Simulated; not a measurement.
**HfC: single points about a listed cell**

A set of self-consistent runs on HfC under moves of single atoms, further strains and shifts, distortions that keep the symmetry, to map its energy surface near the listed cell.

Computed with an electronic-structure code (DFT PBE, scalar-relativistic, plane waves, PAW, unless a step's input says otherwise).

1 further run of the same task is left out (set aside as unsound or not needed).

## (1) Starting point

It takes space group Fm-3m (No. 225, cubic). Conventional cell: a = 4.650 Å, b = 4.650 Å, c = 4.650 Å, α = 90.00°, β = 90.00°, γ = 90.00°. Around Hf (site symmetry m-3m) lie 6 C at 2.33 Å. C (site symmetry m-3m) has 6 Hf at 2.33 Å as nearest neighbours.

As a file:

```xyz
2
Lattice="0.0000 2.3250 2.3250 2.3250 0.0000 2.3250 2.3250 2.3250 0.0000" Properties=species:S:1:pos:R:3 pbc="T T T"
Hf    2.3250    2.3250    2.3250
C     0.0000    0.0000    0.0000
```

The structure comes from the Crystallography Open Database.

## (2) A change within the space group

What differs from the listed cell: strain xx, yy, zz, yz, xz, xy = -0.9, -0.9, -0.9, +0.0, +0.0, +0.0 %.

input.yaml reads:

```yaml
crystal:
  lattice:
    - [0.0, 2.305098, 2.305098]
    - [2.305098, 0.0, 2.305098]
    - [2.305098, 2.305098, 0.0]
  atoms:
    - { symbol: Hf, position: [0.5, 0.5, 0.5] }
    - { symbol: C, position: [0.0, 0.0, 0.0] }
basis:
  ecutwfc: 420
kpoints:
  mp_grid: { grid: [16, 16, 16] }
hamiltonian:
  xc: pbe
scf:
  occupations: { method: gaussian, width: 0.1 }
output:
  forces: true
  stress: true
  eigenvalues: true
```

On the command line:

```
$ dft run input.yaml --threads 1 --pin off --max-ram 1331MiB --backend cpu --events-out ev --progress --plain --runs-dir out
```

Standard output (excerpt; [...] marks lines left out):

```text
Warning: RAYON_NUM_THREADS=1 ignored (pool sized by the plan → 1); use --threads N
[...]
Pseudopotentials: kind: paw
Pseudopotential: Hf, paw, valence charge 26, recommended cutoff 420 eV (normal), Hf.paw
Pseudopotential: C, paw, valence charge 4, recommended cutoff 420 eV (normal), C.paw
Functional definition: PBE
[...]
Crystal: 2 atoms, lattice volume = 24.496 Å³
Basis set: ecut = 420 eV, 531 PW (Γ), exchange–correlation on 48×48×48 points (8 copies of the dense FFT grid, shifted against one another)
Bands: 19, of which v1, the nominal top of the filled ones, is band 15 counted from 1 (14 counted from 0)
Symmetry: 48 space group operations
Space group: Fm-3m (ITA 225), of the structure as read, at distance tolerance 2.9e-5 Å
k-points: 145 of 4096
[...]
SCF iter   1: F=—  HF=-15974.128736 eV  |F-HF|=—  |Δ(HF+E_count)|=         —  Δρ=1.50e-3  dr2=5.50e-4  ethr=1.77e-3  ⟨swp⟩=4.8  Hψ=11181  notcnv=0
[...]
SCF iter   6: F=-15974.128575 eV  HF=-15974.128575 eV  |F-HF|=8.11e-9  |Δ(HF+E_count)|=   2.18e-8  Δρ=5.18e-6  dr2=7.11e-9  ethr=3.33e-10  ⟨swp⟩=5.8  Hψ=12485  notcnv=0
[...]
SCF converged after 6 iterations
Free energy (F): -15974.128575 eV
[...]
E sigma→0 (E₀):  -15974.127459 eV
Entropy (-TS):   -0.002232 eV (-1.116 meV/atom)
Fermi energy:    20.688478 eV
[...]
--- Forces (eV/Å), atoms counted from 1 ---
  atom   1  Hf     0.00000000    -0.00000000     0.00000000
  atom   2  C     -0.00000000     0.00000000    -0.00000000
[...]
--- Stress (GPa, compression-positive) ---
        6.591723       0.000000      -0.000000
       -0.000000       6.591723      -0.000000
        0.000000       0.000000       6.591723
  P = ⅓ Tr σ = 6.5917 GPa (65.917 kbar)
--- Band table (eV; the first three rows and the last of 145) ---
  k-point 0: bands = ["-40.3265", "-8.7754", "-8.7754", "-8.7754", "8.2359", "9.7166", "9.7220", "9.7220", "9.7220", "9.8125", "9.8125", "9.8125", "21.7593", "21.7593", "21.7593", "22.0631", "22.0631", "22.0631", "24.1350"]
[...]
```

It took 3 s on 1 thread of an Arm CPU, shared host; peak memory 0.34 GiB.

## (3) A change within the space group

The change: strain xx, yy, zz, yz, xz, xy = -2.2, -2.2, -2.2, +0.0, +0.0, +0.0 %.

input.yaml: that of step 2 with these lines changed.

```diff
@@ -2,5 +2,5 @@
   lattice:
-    - [0.0, 2.305098, 2.305098]
-    - [2.305098, 0.0, 2.305098]
-    - [2.305098, 2.305098, 0.0]
+    - [0.0, 2.27382675, 2.27382675]
+    - [2.27382675, 0.0, 2.27382675]
+    - [2.27382675, 2.27382675, 0.0]
   atoms:
@@ -20 +20,2 @@
   eigenvalues: true
+  populations: true
```

On the command line:

```
$ dft run input.yaml --threads 1 --pin off --max-ram 1331MiB --backend cpu --events-out ev --progress --plain --runs-dir out
```

Standard output (excerpt; [...] marks lines left out):

```text
Warning: RAYON_NUM_THREADS=1 ignored (pool sized by the plan → 1); use --threads N
[...]
Pseudopotentials: kind: paw
Pseudopotential: Hf, paw, valence charge 26, recommended cutoff 420 eV (normal), Hf.paw
Pseudopotential: C, paw, valence charge 4, recommended cutoff 420 eV (normal), C.paw
Functional definition: PBE
[...]
Crystal: 2 atoms, lattice volume = 23.513 Å³
Basis set: ecut = 420 eV, 459 PW (Γ), exchange–correlation on 48×48×48 points (8 copies of the dense FFT grid, shifted against one another)
Bands: 19, of which v1, the nominal top of the filled ones, is band 15 counted from 1 (14 counted from 0)
Symmetry: 48 space group operations
Space group: Fm-3m (ITA 225), of the structure as read, at distance tolerance 2.9e-5 Å
k-points: 145 of 4096
[...]
SCF iter   1: F=—  HF=-15974.054221 eV  |F-HF|=—  |Δ(HF+E_count)|=         —  Δρ=1.19e-3  dr2=2.92e-4  ethr=1.77e-3  ⟨swp⟩=4.8  Hψ=11347  notcnv=0
[...]
SCF converged after 6 iterations
Free energy (F): -15974.054002 eV
[...]
E sigma→0 (E₀):  -15974.052895 eV
Entropy (-TS):   -0.002215 eV (-1.108 meV/atom)
Fermi energy:    21.621441 eV
[...]
--- Forces (eV/Å), atoms counted from 1 ---
  atom   1  Hf     0.00000000     0.00000000    -0.00000000
  atom   2  C     -0.00000000     0.00000000    -0.00000000
[...]
--- Stress (GPa, compression-positive) ---
       18.069814       0.000000       0.000000
        0.000000      18.069814      -0.000000
        0.000000      -0.000000      18.069814
  P = ⅓ Tr σ = 18.0698 GPa (180.698 kbar)
--- Band table (eV; the first three rows and the last of 145) ---
  k-point 0: bands = ["-39.2334", "-7.6699", "-7.6699", "-7.6699", "8.9589", "10.8199", "10.8199", "10.8199", "10.8200", "10.9276", "10.9276", "10.9276", "22.7243", "22.7243", "22.7243", "22.9954", "22.9954", "22.9954", "25.1854"]
[...]
--- Löwdin populations: 2 sites ---
  site symbol       q [e]
     0     Hf     25.2870
     1      C      4.6780
  spilling = 0.001167 (of n_electrons = 30.000000)
```

Wall time 3.7 s (1 thread of an Arm CPU, shared host); peak memory 0.33 GiB.

Per atom:

```tsv
atom	Löwdin electrons
Hf1	25.29
C2	4.68
```

## (4) The same system, input altered

input.yaml: that of step 3 with these lines changed.

```diff
@@ -16,6 +16,7 @@
   occupations: { method: gaussian, width: 0.1 }
+  max_iter: 60
 output:
   forces: true
+  eigenvalues: true
   stress: true
-  eigenvalues: true
-  populations: true
+total_charge: 10
```

On the command line:

```
$ dft run input.yaml --threads 1 --pin off --max-ram 1331MiB --backend cpu --events-out ev --progress --plain --runs-dir out
```

Standard output (excerpt; [...] marks lines left out):

```text
Warning: RAYON_NUM_THREADS=1 ignored (pool sized by the plan → 1); use --threads N
[...]
Pseudopotentials: kind: paw
Pseudopotential: Hf, paw, valence charge 26, recommended cutoff 420 eV (normal), Hf.paw
Pseudopotential: C, paw, valence charge 4, recommended cutoff 420 eV (normal), C.paw
Functional definition: PBE
[...]
Crystal: 2 atoms, lattice volume = 23.513 Å³
Basis set: ecut = 420 eV, 459 PW (Γ), exchange–correlation on 48×48×48 points (8 copies of the dense FFT grid, shifted against one another)
Bands: 14, of which v1, the nominal top of the filled ones, is band 10 counted from 1 (9 counted from 0)
Symmetry: 48 space group operations
Space group: Fm-3m (ITA 225), of the structure as read, at distance tolerance 2.9e-5 Å
k-points: 145 of 4096
[...]
SCF iter   1: F=—  HF=-16344.675040 eV  |F-HF|=—  |Δ(HF+E_count)|=         —  Δρ=1.40e0  dr2=3.58e2  ethr=1.77e-3  ⟨swp⟩=6.1  Hψ=14158  notcnv=0
[...]
smearing: bands 4 to 10 share 12.000 electrons (bands counted from 0; each is filled to between 0.8245 and 0.8996 of a full level; at each k-point the levels lie within 1.6e-2 eV, against a smearing width of 0.1000 eV). The entropy term TS of this state is 0.2230 eV
[...]
SCF converged after 35 iterations
Free energy (F): -16113.586796 eV
[...]
E sigma→0 (E₀):  -16113.475309 eV
Entropy (-TS):   -0.222975 eV (-111.487 meV/atom)
Fermi energy:    -7.518791 eV
[...]
--- Forces (eV/Å), atoms counted from 1 ---
  atom   1  Hf     0.00000000    -0.00000000    -0.00000000
  atom   2  C     -0.00000000     0.00000000    -0.00000000
[...]
--- Stress (GPa, compression-positive) ---
      463.579553      -0.000000      -0.000000
        0.000000     463.579553       0.000000
       -0.000000      -0.000000     463.579553
  P = ⅓ Tr σ = 463.5796 GPa (4635.796 kbar)
--- Band table (eV; the first three rows and the last of 145) ---
  k-point 0: bands = ["-44.7523", "-11.6312", "-11.6312", "-11.6312", "-7.5947", "-7.5947", "-7.5947", "-7.5923", "-7.5923", "-7.5923", "-7.5897", "8.9305", "18.1042", "18.1042"]
[...]
```

Run time: 17 s. Hardware: 1 thread of an Arm CPU, shared host; peak memory 0.41 GiB.

## (5) Can this result be trusted?

This run ends as converged, with warnings (open shared shell at semilocal close). It gives a pressure of 464 GPa, far from the sound run.

In the input, total_charge is 10. The typed charge changes the electron count, so this is no longer the system that was meant.

The way back: delete total_charge (the default then holds).

```tsv
run	ending	energy change	pressure (GPa)	gap (eV)	force (eV/Å)	cycles	time
step 3	converged	-	18.1	0.00	0.00	6	3.7 s
altered	converged	not comparable	463.6	0.00	0.00	35	17 s
```

After a change of charge the difference of the totals has no physical meaning; the pressure goes from 18.1 to 463.6 GPa. A charged periodic cell is neutralised by a uniform background, so its energy and pressure also depend on the cell's size. Cost: 35 SCF cycles against 6, 17 s against 3.7 s.

## (6) A change within a subgroup

The change: strain xx, yy, zz, yz, xz, xy = +2.4, -4.6, +2.4, +0.5, +6.0, -0.5 %; atoms moved by 0.10 Å root mean square, at most 0.10 Å.

input.yaml reads:

```yaml
crystal:
  lattice:
    - [0.127689, 2.228931, 2.39263425]
    - [2.52032325, 0.0, 2.52032325]
    - [2.36901225, 2.205309, 0.151311]
  atoms:
    - { symbol: Hf, position: [0.5210635906, 0.5074607366, 0.4640149362] }
    - { symbol: C, position: [-0.0210635906, -0.0074607366, 0.0359850638] }
basis:
  ecutwfc: 420
kpoints:
  mp_grid: { grid: [14, 14, 14] }
hamiltonian:
  xc: pbe
scf:
  occupations: { method: gaussian, width: 0.1 }
output:
  forces: true
  stress: true
  eigenvalues: true
  populations: true
```

On the command line:

```
$ dft run input.yaml --threads 1 --pin off --max-ram 1331MiB --backend cpu --events-out ev --progress --plain --runs-dir out
```

Standard output (excerpt; [...] marks lines left out):

```text
Warning: RAYON_NUM_THREADS=1 ignored (pool sized by the plan → 1); use --threads N
[...]
Pseudopotentials: kind: paw
Pseudopotential: Hf, paw, valence charge 26, recommended cutoff 420 eV (normal), Hf.paw
Pseudopotential: C, paw, valence charge 4, recommended cutoff 420 eV (normal), C.paw
Functional definition: PBE
[...]
Crystal: 2 atoms, lattice volume = 25.047 Å³
Basis set: ecut = 420 eV, 491 PW (Γ), exchange–correlation on 48×48×48 points (8 copies of the dense FFT grid, shifted against one another)
Bands: 19, of which v1, the nominal top of the filled ones, is band 15 counted from 1 (14 counted from 0)
Symmetry: 2 space group operations
Space group: Cm (ITA 8), of the structure as read, at distance tolerance 2.9e-5 Å
k-points: 744 of 2744 (time reversal used)
[...]
SCF converged after 6 iterations
Free energy (F): -15973.773712 eV
[...]
E sigma→0 (E₀):  -15973.773353 eV
Entropy (-TS):   -0.000719 eV (-0.360 meV/atom)
Fermi energy:    20.582621 eV
[...]
--- Forces (eV/Å), atoms counted from 1 ---
  atom   1  Hf     0.46135768     0.78845530    -0.46135768
  atom   2  C     -0.46132595    -0.78846424     0.46132595
[...]
--- Stress (GPa, compression-positive) ---
       -3.411731       0.147211     -16.832102
        0.147207      23.038480      -0.147207
      -16.832102      -0.147211      -3.411731
  P = ⅓ Tr σ = 5.4050 GPa (54.050 kbar)
--- Band table (eV; the first three rows and the last of 744) ---
  k-point 0: bands = ["-40.9067", "-9.4068", "-9.3566", "-9.3410", "7.8583", "9.1192", "9.1342", "9.1558", "9.1773", "9.2263", "9.2293", "9.2345", "20.1137", "20.6482", "20.8021", "20.9022", "21.8462", "23.2196", "23.8704"]
[...]
--- Löwdin populations: 2 sites ---
  site symbol       q [e]
     0     Hf     25.2498
     1      C      4.7107
  spilling = 0.001315 (of n_electrons = 30.000000)
```

It took 39 s on 1 thread of an Arm CPU, shared host; peak memory 0.62 GiB.

Per atom:

```tsv
atom	Löwdin electrons
Hf1	25.25
C2	4.71
```

Sizes of the forces (eV/Å): Hf1 1.02, C2 1.02.

(Part 1 of 2 ends here.)
